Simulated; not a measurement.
# BGeH5O: a spread of methods and bases

How do the results and run time of BGeH5O respond when the settings are drawn wide?

Computed with an electronic-structure code, Gaussian basis. Level: the settings change from run to run.

### Step 1. The geometry

The structure was relaxed beforehand with PBE0-D4 in a triple-zeta def2 set.

8 atoms, charge 0, spin multiplicity 1.

Atoms are counted from 1 here; the program's logs count them from 0.

Bond lengths: O1–B2 1.348 Å, O1–H4 0.962 Å, B2–Ge3 2.071 Å, B2–H5 1.204 Å, Ge3–H6 1.539 Å, Ge3–H7 1.542 Å, Ge3–H8 1.542 Å. Angles: B2–O1–H4 113.7°, O1–B2–Ge3 118.7°, O1–B2–H5 119.7°, Ge3–B2–H5 121.6°, B2–Ge3–H6 113.6°, B2–Ge3–H7 110.4°, B2–Ge3–H8 110.4°, H6–Ge3–H7 107.9°, H6–Ge3–H8 107.9°, H7–Ge3–H8 106.3°.

### Step 2. SVWN5/def2-SVP

in.yaml reads:

```yaml
crystal:
  periodic: [false, false, false]
  atoms:
    - {symbol: O, position_ang: [-1.646680, 0.400003, -0.723684]}
    - {symbol: B, position_ang: [-0.309006, 0.253332, -0.804350]}
    - {symbol: Ge, position_ang: [0.730414, -0.343735, 0.884937]}
    - {symbol: H, position_ang: [-2.056129, 0.678947, -1.548490]}
    - {symbol: H, position_ang: [0.252869, 0.469842, -1.847435]}
    - {symbol: H, position_ang: [-0.167283, -0.564948, 2.114746]}
    - {symbol: H, position_ang: [1.491464, -1.656358, 0.610523]}
    - {symbol: H, position_ang: [1.796650, 0.705719, 1.258052]}
basis:
  gaussian: {orbitals: def2-SVP}
hamiltonian: {xc: {name: SVWN5}}
output: {forces: true}
```

Launch:

```bash
$ dft run in.yaml --threads 2 --pin off --events-out ev --progress --plain --max-ram 4352MiB
```

The log of the run:

```text
Functional definition: SVWN5
  name "SVWN5"
  cite "Dirac, Proc. Camb. Phil. Soc. 26, 376 (1930) doi:10.1017/S0305004100016108"
  cite "Slater, Phys. Rev. 81, 385 (1951) doi:10.1103/PhysRev.81.385"
  cite "Vosko, Wilk & Nusair, Can. J. Phys. 58, 1200 (1980) doi:10.1139/p80-159"
  exchange = slater_x
  correlation = vwn5_c
938 factors; their error is unknown
mean field evaluation 1: about -59200.6127 eV, gradient 5.1e1 eV
mean field evaluation 2: about -59185.0206 eV, gradient 1.0e2 eV
mean field evaluation 4: about -59205.2840 eV, gradient 4.2e0 eV
mean field evaluation 8: about -59205.3261 eV, gradient 6.7e-2 eV
mean field evaluation 16: about -59205.2822 eV, gradient 8.2e-6 eV
mean field -59205.28215043 eV, -2175.7539882469 hartree, gradient 8.2e-6 eV, S^2 0.000000; 0 other end points of the search recorded, 0 dependent functions left out
the calculation of the forces begins
reference -59205.28218334 eV, -2175.7539894560 hartree; 25, 25 occupied and 60, 60 virtual orbitals, 938 factors
Total energy: -59205.28218334 eV, -2175.7539894560 hartree
Atom 0 at    -1.646680     0.400003    -0.723684 Å, force     0.594789    -0.274069     0.722362 eV/Å
Atom 1 at    -0.309006     0.253332    -0.804350 Å, force    -0.439161    -0.118517     0.631124 eV/Å
Atom 2 at     0.730414    -0.343735     0.884937 Å, force    -0.250111     0.133935    -0.369662 eV/Å
Atom 3 at    -2.056129     0.678947    -1.548490 Å, force    -0.303452     0.222399    -0.668001 eV/Å
Atom 4 at     0.252869     0.469842    -1.847435 Å, force     0.298499     0.083483    -0.440165 eV/Å
Atom 5 at    -0.167283    -0.564948     2.114746 Å, force    -0.056432    -0.018035     0.091593 eV/Å
Atom 6 at     1.491464    -1.656358     0.610523 Å, force     0.069227    -0.082157    -0.002113 eV/Å
Atom 7 at     1.796650     0.705719     1.258052 Å, force     0.086641     0.052961     0.034862 eV/Å
Dipole moment:    -0.281018     0.148400    -0.409812 e Å
```

It took 0.45 s on 2 threads of INTEL XEON PLATINUM 8581C at 2.10GHz, shared host.

Largest force 0.975 eV/Å, dipole 2.49 D.

### Step 3. B2GP-PLYP/cc-pVTZ-DK

This run has charge -1, multiplicity 2.

in.yaml: that of step 2 with these lines changed.

```diff
@@ -12,4 +12,6 @@
 basis:
-  gaussian: {orbitals: def2-SVP}
-hamiltonian: {xc: {name: SVWN5}}
+  gaussian: {orbitals: cc-pVTZ-DK}
+total_charge: -1
+magnetization: {spin_polarized: true, initial_magnetization: 1}
+hamiltonian: {xc: {name: B2GP-PLYP}}
 output: {forces: true}
```

Same command.

The log of the run:

```text
Functional definition: B2GP-PLYP
  name "B2GP-PLYP"
  cite "Karton, Tarnopolsky, Lamère, Schatz & Martin, J. Phys. Chem. A 112, 12868 (2008) doi:10.1021/jp801805p"
  cite "Becke, Phys. Rev. A 38, 3098 (1988) doi:10.1103/PhysRevA.38.3098"
  cite "Lee, Yang & Parr, Phys. Rev. B 37, 785 (1988) doi:10.1103/PhysRevB.37.785"
  parameter a = 0.65
  parameter c = 0.36
  exchange = (1 - a)*b88_x + a*exact_x
  correlation = (1 - c)*lyp_c + c*(mp2_os + mp2_ss)
1024 factors; integrals over basis functions are off by at most 9.9e-4 eV
mean field evaluation 1: about -59893.2934 eV, gradient 1.3e1 eV
mean field evaluation 2: about -59893.3789 eV, gradient 1.3e1 eV
mean field evaluation 4: about -59894.3200 eV, gradient 2.2e0 eV
mean field evaluation 8: about -59894.3475 eV, gradient 2.5e-1 eV
mean field evaluation 16: about -59894.3490 eV, gradient 1.6e-3 eV
mean field -59894.34904535 eV, -2201.0767295688 hartree, gradient 1.8e-6 eV, S^2 0.757037; 2 other end points of the search recorded, 0 dependent functions left out
11 core orbitals not correlated: weight in the atoms' cores, before any rotation towards them, 1.000 or more for the frozen orbitals, at most 0.000 for the correlated occupied ones
reference -59894.34917010 eV, -2201.0767341530 hartree; 15, 14 occupied and 147, 148 virtual orbitals, 1024 factors
second order -18.17150740 eV of doubles, -0.00000000 eV of singles
the calculation of the forces begins
mean field evaluation 32: about -59894.2591 eV, gradient 3.5e-1 eV
Total energy: -59900.89091276 eV, -2201.3171387618 hartree
Relativity: scalar
Atom 0 at    -1.646680     0.400003    -0.723684 Å, force    -3.973269     0.510184    -0.035432 eV/Å
Atom 1 at    -0.309006     0.253332    -0.804350 Å, force     3.237987    -0.473093     0.247154 eV/Å
Atom 2 at     0.730414    -0.343735     0.884937 Å, force    -0.920295     0.577187    -1.668118 eV/Å
Atom 3 at    -2.056129     0.678947    -1.548490 Å, force     0.366983    -0.139770     0.339764 eV/Å
Atom 4 at     0.252869     0.469842    -1.847435 Å, force     0.232706    -0.016826    -0.045614 eV/Å
Atom 5 at    -0.167283    -0.564948     2.114746 Å, force     0.166325    -0.071138     0.178291 eV/Å
Atom 6 at     1.491464    -1.656358     0.610523 Å, force     0.445465    -0.193937     0.493757 eV/Å
Atom 7 at     1.796650     0.705719     1.258052 Å, force     0.444098    -0.192608     0.490199 eV/Å
Dipole moment:    -0.040302    -0.063861     0.249068 e Å
```

Run time: 14 s. Hardware: 2 threads of INTEL XEON PLATINUM 8581C at 2.10GHz, shared host; peak memory 0.91 GiB.

Largest force 4.006 eV/Å, ⟨S²⟩ 0.757.

### Step 4. PBE0-DH/def2-TZVPD

This run has atoms shaken by 0.08 Å, high accuracy.

in.yaml reads:

```yaml
crystal:
  periodic: [false, false, false]
  atoms:
    - {symbol: O, position_ang: [-1.565039, 0.331028, -0.646342]}
    - {symbol: B, position_ang: [-0.312743, 0.353374, -0.819824]}
    - {symbol: Ge, position_ang: [0.592523, -0.348950, 0.869154]}
    - {symbol: H, position_ang: [-1.938539, 0.662474, -1.703836]}
    - {symbol: H, position_ang: [0.326162, 0.467544, -1.917958]}
    - {symbol: H, position_ang: [-0.172691, -0.741788, 2.153233]}
    - {symbol: H, position_ang: [1.414539, -1.652708, 0.651162]}
    - {symbol: H, position_ang: [1.839059, 0.619095, 1.198433]}
basis:
  gaussian: {orbitals: def2-TZVPD}
hamiltonian: {xc: {name: PBE0-DH}}
accuracy: high
output: {forces: true}
```

Launched as before.

The log of the run:

```text
Functional definition: PBE0-DH
  name "PBE0-DH"
  cite "Brémond & Adamo, J. Chem. Phys. 135, 024106 (2011) doi:10.1063/1.3604569"
  cite "Perdew, Burke & Ernzerhof, Phys. Rev. Lett. 77, 3865 (1996) doi:10.1103/PhysRevLett.77.3865"
  parameter a = 1/2
  parameter c = 1/8
  exchange = (1 - a)*pbe_x + a*exact_x
  correlation = (1 - c)*pbe_c + c*(mp2_os + mp2_ss)
2954 factors; integrals over basis functions are off by at most 4.4e-9 eV
mean field evaluation 1: about -59304.5931 eV, gradient 4.2e1 eV
mean field evaluation 2: about -59304.7507 eV, gradient 4.1e1 eV
mean field evaluation 4: about -59307.7380 eV, gradient 3.9e0 eV
mean field evaluation 8: about -59307.7762 eV, gradient 7.4e-2 eV
mean field evaluation 16: about -59307.7762 eV, gradient 1.0e-5 eV
mean field -59307.77617693 eV, -2179.5205742475 hartree, gradient 9.5e-8 eV, S^2 0.000000; 0 other end points of the search recorded, 0 dependent functions left out
11 core orbitals not correlated: weight in the atoms' cores, before any rotation towards them, 1.000 or more for the frozen orbitals, at most 0.000 for the correlated occupied ones
reference -59307.77617942 eV, -2179.5205743392 hartree; 14, 14 occupied and 151, 151 virtual orbitals, 2954 factors
second order -20.50398864 eV of doubles, -0.00000000 eV of singles
the calculation of the forces begins
Total energy: -59310.33917800 eV, -2179.6147627997 hartree
Atom 0 at    -1.565039     0.331028    -0.646342 Å, force    -6.018902     2.367273    -5.922987 eV/Å
Atom 1 at    -0.312743     0.353374    -0.819824 Å, force     5.058728    -1.255352    -0.596370 eV/Å
Atom 2 at     0.592523    -0.348950     0.869154 Å, force     2.327873     0.026352     0.788146 eV/Å
Atom 3 at    -1.938539     0.662474    -1.703836 Å, force     0.823341    -1.556214     4.968329 eV/Å
Atom 4 at     0.326162     0.467544    -1.917958 Å, force    -0.883027     0.285068     1.215607 eV/Å
Atom 5 at    -0.172691    -0.741788     2.153233 Å, force    -0.150080     0.466503    -0.245721 eV/Å
Atom 6 at     1.414539    -1.652708     0.651162 Å, force    -0.249889     0.097394    -0.312848 eV/Å
Atom 7 at     1.839059     0.619095     1.198433 Å, force    -0.908044    -0.431023     0.105843 eV/Å
Dipole moment:    -0.387753     0.214004    -0.508899 e Å
```

It took 26 s on 2 threads of INTEL XEON PLATINUM 8581C at 2.10GHz, shared host; peak memory 0.9 GiB.

Largest force 8.770 eV/Å, dipole 3.24 D.

### Step 5. wB97X/def2-mTZVP

Options: charge -1, multiplicity 2, high accuracy.

in.yaml reads:

```yaml
crystal:
  periodic: [false, false, false]
  atoms:
    - {symbol: O, position_ang: [-1.646680, 0.400003, -0.723684]}
    - {symbol: B, position_ang: [-0.309006, 0.253332, -0.804350]}
    - {symbol: Ge, position_ang: [0.730414, -0.343735, 0.884937]}
    - {symbol: H, position_ang: [-2.056129, 0.678947, -1.548490]}
    - {symbol: H, position_ang: [0.252869, 0.469842, -1.847435]}
    - {symbol: H, position_ang: [-0.167283, -0.564948, 2.114746]}
    - {symbol: H, position_ang: [1.491464, -1.656358, 0.610523]}
    - {symbol: H, position_ang: [1.796650, 0.705719, 1.258052]}
basis:
  gaussian: {orbitals: def2-mTZVP}
total_charge: -1
magnetization: {spin_polarized: true, initial_magnetization: 1}
hamiltonian: {xc: {name: wB97X}}
accuracy: high
```

Same command.

The log of the run:

```text
Functional definition: wB97X
  name "wB97X"
  cite "Chai & Head-Gordon, J. Chem. Phys. 128, 084106 (2008) doi:10.1063/1.2834918"
  cite "Becke, J. Chem. Phys. 107, 8554 (1997) doi:10.1063/1.475007"
  parameter omega = 0.3/bohr
  parameter cx = 0.157706
  parameter cx1 = 0.726479
  parameter cx2 = 1.04760
  parameter cx3 = -5.70635
  parameter cx4 = 13.2794
  parameter css1 = -4.33879
  parameter css2 = 18.2308
  parameter css3 = -31.7430
  parameter css4 = 17.2901
  parameter cos1 = 2.37031
  parameter cos2 = -11.3995
  parameter cos3 = 6.58405
  parameter cos4 = -3.78132
  # The coefficients of nought are those of the uniform gas.
  exchange = spin_sum(e_x_unif_sr(omega)*poly(b97_u_x, 1 - cx, cx1, cx2, cx3, cx4)) + cx*exact_x_sr(omega)
      + exact_x_lr(omega)
  correlation = spin_sum(e_c_pw_same_spin*poly(b97_u_same, 1, css1, css2, css3, css4))
      + integral(e_c_pw_opposite_spin*poly(b97_u_opposite, 1, cos1, cos2, cos3, cos4))
1883 factors; integrals over basis functions are off by at most 4.7e-9 eV
371 factors; integrals over basis functions are off by at most 2.9e-9 eV
mean field evaluation 1: about -59322.7747 eV, gradient 1.8e1 eV
mean field evaluation 2: about -59323.4045 eV, gradient 1.7e1 eV
mean field evaluation 4: about -59323.9251 eV, gradient 6.9e-1 eV
mean field evaluation 8: about -59324.0104 eV, gradient 1.3e-1 eV
mean field evaluation 16: about -59324.0109 eV, gradient 3.9e-4 eV
mean field evaluation 32: about -59324.0109 eV, gradient 4.9e-8 eV
mean field -59324.01091112 eV, -2180.1171897248 hartree, gradient 5.0e-8 eV, S^2 0.754690; 2 other end points of the search recorded, 0 dependent functions left out
reference -59324.01090872 eV, -2180.1171896367 hartree; 26, 25 occupied and 68, 69 virtual orbitals, 1883 factors
Total energy: -59324.01090872 eV, -2180.1171896367 hartree
```

It took 18 s on 2 threads of INTEL XEON PLATINUM 8581C at 2.10GHz, shared host; peak memory 0.88 GiB.

⟨S²⟩ 0.755.

(Part 1 of 2 ends here.)

Hardware used for the timed runs behind this: 2 threads of Intel Xeon Platinum 8581C. The machines were shared, and the program was a development build.
